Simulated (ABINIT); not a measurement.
Crystal: ErH.

```
CELL_PARAMETERS angstrom
0.00000 2.43585 2.43585
2.43585 0.00000 2.43585
2.43585 2.43585 0.00000
ATOMIC_POSITIONS crystal
Er 0.00000 0.00000 0.00000
H 0.50000 0.50000 0.50000
```

The cell comes from a database or a generator and needn't be the stable form of this composition.

Alike in all runs: program ABINIT 10.8.3 (patched build); functional PBE; potentials or basis JTH PAW PBE v2.0; cutoff 680 eV; k mesh 9 × 9 × 9; occupations fermi-dirac, width 0.05 eV.

Starts and where they ended:

```tsv
start	free energy over the lowest (meV/atom)	net moment (μB)	site or absolute moments (μB)	gap
collinear spin, ferromagnetic start of up to 7 μB	0.0	-0.23	Er -0.09; H +0.00	none (metal or under the smearing width)
collinear spin, ferromagnetic start of up to 3 μB (run 3 of the same settings)	0.0	0.23	Er +0.09; H -0.00	none (metal or under the smearing width)
collinear spin, ferromagnetic start of up to 3 μB (run 1 of the same settings)	32.3	0.15	Er +0.06; H -0.00	none (metal or under the smearing width)
```

The spin-polarised runs without a constraint all converged, yet they end up to 32 meV/atom apart: a converged run can sit in a state that isn't the lowest. A still lower state may exist.

Caveats: the magnetic or orbital state may not be the lowest; spin-orbit coupling is left out, which moves the levels of the heavy elements; without U or exact exchange the f levels are misplaced, which can close gaps and shift moments and volumes; the moment fell far below its start of 7 μB, so a state of higher moment may lie lower in energy (some runs).

Cost: 3 timed runs behind this (PBE single point; inputs of 2 atoms) needed 3.1 to 4.9 min of wall time each, on one thread of Arm Neoverse V2. Launch command of the longest: `abinit run.abi > log 2>&1`. The hosts were shared, so the times are rough.
